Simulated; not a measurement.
**LaSb: stress in a strained cell**

Aim: deform LaSb (zz strain of +1 %) and compute stress, forces and field gradients with LAPW, PAW and all-electron datasets made for the crystal.

Computed with an electronic-structure code (DFT PBEsol, scalar-relativistic, unless a step's input says otherwise).

## 1. Starting point

It takes space group Fm-3m (No. 225, cubic). Conventional cell: a = 6.490 Å, b = 6.490 Å, c = 6.490 Å, α = 90.00°, β = 90.00°, γ = 90.00°. Around La (site symmetry m-3m) lie 6 Sb at 3.25 Å. Sb (site symmetry m-3m) has 6 La at 3.25 Å as nearest neighbours.

Coordinates:

```cif
data_structure
_symmetry_space_group_name_H-M 'Fm-3m'
_symmetry_Int_Tables_number 225
_cell_length_a 6.4900
_cell_length_b 6.4900
_cell_length_c 6.4900
_cell_angle_alpha 90.000
_cell_angle_beta 90.000
_cell_angle_gamma 90.000
_cell_volume 273.36
loop_
_atom_site_label
_atom_site_type_symbol
_atom_site_symmetry_multiplicity
_atom_site_Wyckoff_symbol
_atom_site_fract_x
_atom_site_fract_y
_atom_site_fract_z
_atom_site_occupancy
La1 La 4 a 0.00000 0.00000 0.00000 1
Sb1 Sb 4 b 0.50000 0.00000 0.00000 1
```

The file gives the conventional cell by its symmetry; the runs use the cell typed in the input.

Atoms are numbered in the order of the input: La1, Sb2.

## 2. The deformed structure

Space group Fm-3m before, I4/mmm after.

## 3. All-electron LAPW

Input file input.yaml:

```yaml
crystal:
  lattice:
    - [0.0, 3.245, 3.27745]
    - [3.245, 0.0, 3.27745]
    - [3.245, 3.245, 0.0]
  atoms:
    - { symbol: La, position: [0.0, 0.0, 0.0] }
    - { symbol: Sb, position: [0.5, 0.5, 0.5] }
kpoints:
  mp_grid: { grid: [10, 10, 10] }
  band_path:
    path:
      - [0.0, 0.0, 0.0]
      - [0.0, 0.5, 0.5]
      - [0.25, 0.75, 0.5]
      - [0.0, 0.5, 0.0]
      - [0.0, 0.0, 0.0]
      - [0.5, 0.5, 0.0]
      - [0.3725370062, 0.6274629938, 0.0]
      - [-0.3725370062, 0.3725370062, 0.0]
      - [0.0, 0.0, 0.0]
    npoints: 5
scf:
  occupations: { method: fermi_dirac, width: 0.05 }
hamiltonian:
  xc: pbesol
  pseudopotentials: { kind: all_electron, lapw: { basis_error: 0.001 } }
output:
  forces: true
  stress: true
  eigenvalues: true
```

Command:

```bash
$ dft run input.yaml --threads 1 --pin off --max-ram 3072MiB --backend cpu --events-out ev --progress --plain --runs-dir out
```

Standard output, shortened:

```text
LAPW: plane waves up to 6.534 Å⁻¹, error target 1.0e-3 eV per atom; small_component_spin mean_spin; Sb in spheres of 1.653 Å, 23 of its electrons in bands, Dirac shells []; La in spheres of 1.592 Å, 29 of its electrons in bands, Dirac shells []
[...]
Pseudopotentials: kind: all_electron
Pseudopotential: La, LAPW, valence charge 29, Koelling and Harmon's equation, gaussian nucleus
Pseudopotential: Sb, LAPW, valence charge 23, Koelling and Harmon's equation, gaussian nucleus
Functional definition: PBEsol
[...]
Crystal: 2 atoms, lattice volume = 69.023 Å³
Basis set: ecut = 162.63961327099642 eV, 331 PW (Γ), exchange–correlation at level 2
Bands: 32, of which v1, the nominal top of the filled ones, is band 26 counted from 1 (25 counted from 0)
Symmetry: 16 space group operations
Space group: I4/mmm (ITA 139), of the structure as read, at distance tolerance 4.1e-5 Å
k-points: 102 of 1000
[...]
SCF iter   1: F=—  HF=-407313.782105 eV  |F-HF|=—  |Δ(HF+E_count)|=         —  Δρ=1.50e-2  dr2=3.30e-1  ethr=6.36e-4  ⟨swp⟩=2.1  Hψ=20655  notcnv=0
[...]
the basis was enlarged: its passes take 107.4 KiB over the memory plan, 1 of 1 planned eigensolver slots
[...]
SCF iter   7: F=-407313.723454 eV  HF=-407313.723454 eV  |F-HF|=5.94e-9  |Δ(HF+E_count)|=   9.20e-9  Δρ=2.04e-6  dr2=3.25e-9  ethr=7.63e-11  ⟨swp⟩=3.0  Hψ=10720  notcnv=0
[...]
NSCF: frozen V_eff on 41 k-points
SCF converged after 7 iterations
Free energy (F): -407313.723454 eV
[...]
E sigma→0 (E₀):  -407313.722543 eV
Entropy (-TS):   -0.001822 eV (-0.911 meV/atom)
Fermi energy:    12.164650 eV
[...]
--- Forces (eV/Å), atoms counted from 1 ---
  atom   1  La     0.00000000    -0.00000000     0.00000000
  atom   2  Sb    -0.00000000     0.00000000    -0.00000000
[...]
--- Stress (GPa, compression-positive) ---
       -1.066239       0.000000       0.000000
        0.000000      -1.066239       0.000000
        0.000000       0.000000      -2.176465
  P = ⅓ Tr σ = -1.4363 GPa (-14.363 kbar)
--- Band table (eV; the first three rows and the last of 102) ---
[...]
```

It took 28 s on 1 thread of Arm Neoverse V2, shared host; peak memory 0.49 GiB.

This run gives: pressure -1.44 GPa; no gap.

## 4. Frozen-core PAW

Input file input.yaml:

```yaml
crystal:
  lattice:
    - [0.0, 3.245, 3.27745]
    - [3.245, 0.0, 3.27745]
    - [3.245, 3.245, 0.0]
  atoms:
    - { symbol: La, position: [0.0, 0.0, 0.0] }
    - { symbol: Sb, position: [0.5, 0.5, 0.5] }
kpoints:
  mp_grid: { grid: [10, 10, 10] }
scf:
  occupations: { method: fermi_dirac, width: 0.05 }
hamiltonian:
  xc: pbesol
  pseudopotentials: { kind: paw }
output:
  forces: true
  stress: true
  eigenvalues: true
  efg: { contact_densities: true }
```

Command:

```bash
$ dft run input.yaml --threads 1 --pin off --max-ram 3072MiB --backend cpu --events-out ev --progress --plain --runs-dir out
```

Standard output, shortened:

```text
Sb, La: output.efg is read without spin–orbit coupling, which moves field gradients at and beside such atoms by some per cent and up to a factor of two; PAW files take it under magnetization.noncollinear and magnetization.spin_orbit
[...]
Pseudopotentials: kind: paw
Pseudopotential: La, paw, valence charge 11, recommended cutoff 420 eV (normal)
Pseudopotential: Sb, paw, valence charge 15, recommended cutoff 420 eV (normal)
[... 1 set-up line as earlier in the session ...]
[...]
Crystal: 2 atoms, lattice volume = 69.023 Å³
Basis set: ecut = 420 eV, 1363 PW (Γ), exchange–correlation on 64×64×64 points (8 copies of the dense FFT grid, shifted against one another)
Bands: 17, of which v1, the nominal top of the filled ones, is band 13 counted from 1 (12 counted from 0)
[... 2 set-up lines as earlier in the session ...]
[...]
  atom   1  La     0.00000000     0.00000000     0.00000000
  atom   2  Sb     0.00000000     0.00000000     0.00000000
[...]
--- Stress (GPa, compression-positive) ---
       -1.088946       0.000000       0.000000
        0.000000      -1.088946       0.000000
        0.000000      -0.000000      -2.197701
  P = ⅓ Tr σ = -1.4585 GPa (-14.585 kbar)
--- PAW observables at the nuclei: V_zz in 10²¹ V/m², potentials from the cell's mean, atoms counted from 1 ---
  atom   1  La V_zz =    +1.284331   η = 0.0000   by run symmetry: allowed
            electrostatic potential = -9874.575022 V   contact ρ = 2244019.409688 e/Å³
  atom   2  Sb V_zz =    +1.194495   η = 0.0000   by run symmetry: allowed
            electrostatic potential = -8410.848041 V   contact ρ = 1348132.362838 e/Å³
--- Band table (eV; the first three rows and the last of 102) ---
  k-point 0: bands = ["-23.1327", "-18.2100", "-18.2100", "-18.1824", "-18.1824", "-18.1812", "-6.7305", "-6.7305", "-6.7280", "0.4428", "9.5673", "9.5927", "9.5927", "10.6031", "10.6700", "10.6700", "11.2723"]
[...]
```

It took 8.7 s on 1 thread of Arm Neoverse V2, shared host; peak memory 0.48 GiB.

Result: pressure -1.46 GPa; no gap; Vzz La1 1.28 (η = 0.00), Sb2 1.19 (η = 0.00) (10²¹ V/m²).

## 5. All-electron PAW on datasets made for the crystal

Changes to input.yaml since step 4:

```diff
@@ -14,3 +14,3 @@
   xc: pbesol
-  pseudopotentials: { kind: paw }
+  pseudopotentials: { kind: all_electron, datasets: crystal }
 output:
```

Command:

```bash
$ dft run input.yaml --threads 1 --pin off --max-ram 3072MiB --backend cpu --events-out ev --progress --plain --runs-dir out
```

Standard output, shortened:

```text
[...]
Sb, La: output.efg is read without spin–orbit coupling, which moves field gradients at and beside such atoms by some per cent and up to a factor of two; PAW files take it under magnetization.noncollinear and magnetization.spin_orbit
[...]
[... 1 set-up line as earlier in the session ...]
Pseudopotential: La, paw, valence charge 11, recommended cutoff 260 eV (normal), Koelling and Harmon's equation, gaussian nucleus
Pseudopotential: Sb, paw, valence charge 15, recommended cutoff 260 eV (normal), Koelling and Harmon's equation, gaussian nucleus
[... 1 set-up line as earlier in the session ...]
[...]
Crystal: 2 atoms, lattice volume = 69.023 Å³
Basis set: ecut = 260 eV, 645 PW (Γ), exchange–correlation on 50×50×50 points (8 copies of the dense FFT grid, shifted against one another)
Bands: 17, of which v1, the nominal top of the filled ones, is band 13 counted from 1 (12 counted from 0)
[...]
--- Forces (eV/Å), atoms counted from 1 ---
  atom   1  La     0.00000000     0.00000000     0.00000000
  atom   2  Sb    -0.00000000    -0.00000000     0.00000000
[...]
--- Stress (GPa, compression-positive) ---
       -1.068224       0.000000       0.000000
        0.000000      -1.068224       0.000000
        0.000000       0.000000      -2.178309
  P = ⅓ Tr σ = -1.4383 GPa (-14.383 kbar)
--- PAW observables at the nuclei: V_zz in 10²¹ V/m², potentials from the cell's mean, atoms counted from 1 ---
  atom   1  La V_zz =    +1.310845   η = 0.0000   by run symmetry: allowed
            electrostatic potential = -9872.421524 V   contact ρ = 2243567.892807 e/Å³
  atom   2  Sb V_zz =    +1.194139   η = 0.0000   by run symmetry: allowed
            electrostatic potential = -8408.890582 V   contact ρ = 1348004.034961 e/Å³
--- Band table (eV; the first three rows and the last of 102) ---
  k-point 0: bands = ["-20.3498", "-15.4275", "-15.4271", "-15.3997", "-15.3997", "-15.3988", "-3.9499", "-3.9499", "-3.9472", "3.2224", "12.3501", "12.3755", "12.3755", "13.3818", "13.4487"]
[...]
```

Wall time 28 s (1 thread of Arm Neoverse V2, shared host); peak memory 0.66 GiB.

Read from it: pressure -1.44 GPa; no gap; Vzz La1 1.31 (η = 0.00), Sb2 1.19 (η = 0.00) (10²¹ V/m²).

## 6. Stress and forces compared

Stress (GPa, compression positive):

| method | xx | yy | zz | yz | xz | xy |
| --- | --- | --- | --- | --- | --- | --- |
| LAPW | -1.07 | -1.07 | -2.18 | 0.00 | 0.00 | 0.00 |
| PAW | -1.09 | -1.09 | -2.20 | 0.00 | 0.00 | 0.00 |
| crystal datasets | -1.07 | -1.07 | -2.18 | 0.00 | 0.00 | 0.00 |

| method | pressure (GPa) | Vzz La1 (10²¹ V/m²) | Vzz Sb2 (10²¹ V/m²) | SCF cycles, all passes |
| --- | --- | --- | --- | --- |
| LAPW | -1.44 | – | – | 7 |
| PAW | -1.46 | 1.28 | 1.19 | 6 |
| crystal datasets | -1.44 | 1.31 | 1.19 | 10 |

## 7. Outcome

```
                                 quantity                                              value
                                 pressure  LAPW -1.44, PAW -1.46, crystal datasets -1.44 GPa
largest shear or deviatoric stress (LAPW)                                           0.74 GPa
```

**Reading.** The largest part of the stress beyond the pressure is 0.74 GPa in size, in the zz component; the atoms are carried along and not relaxed. No run of the undeformed cell stands beside it, so the pressure holds what the given cell had before the change. PAW: stress within 0.02 GPa of LAPW. Crystal datasets: stress within 0.01 GPa of LAPW. Spin-orbit coupling is left out, though the cell holds La; in elements this heavy it can shift bands and gaps by tenths of an eV.
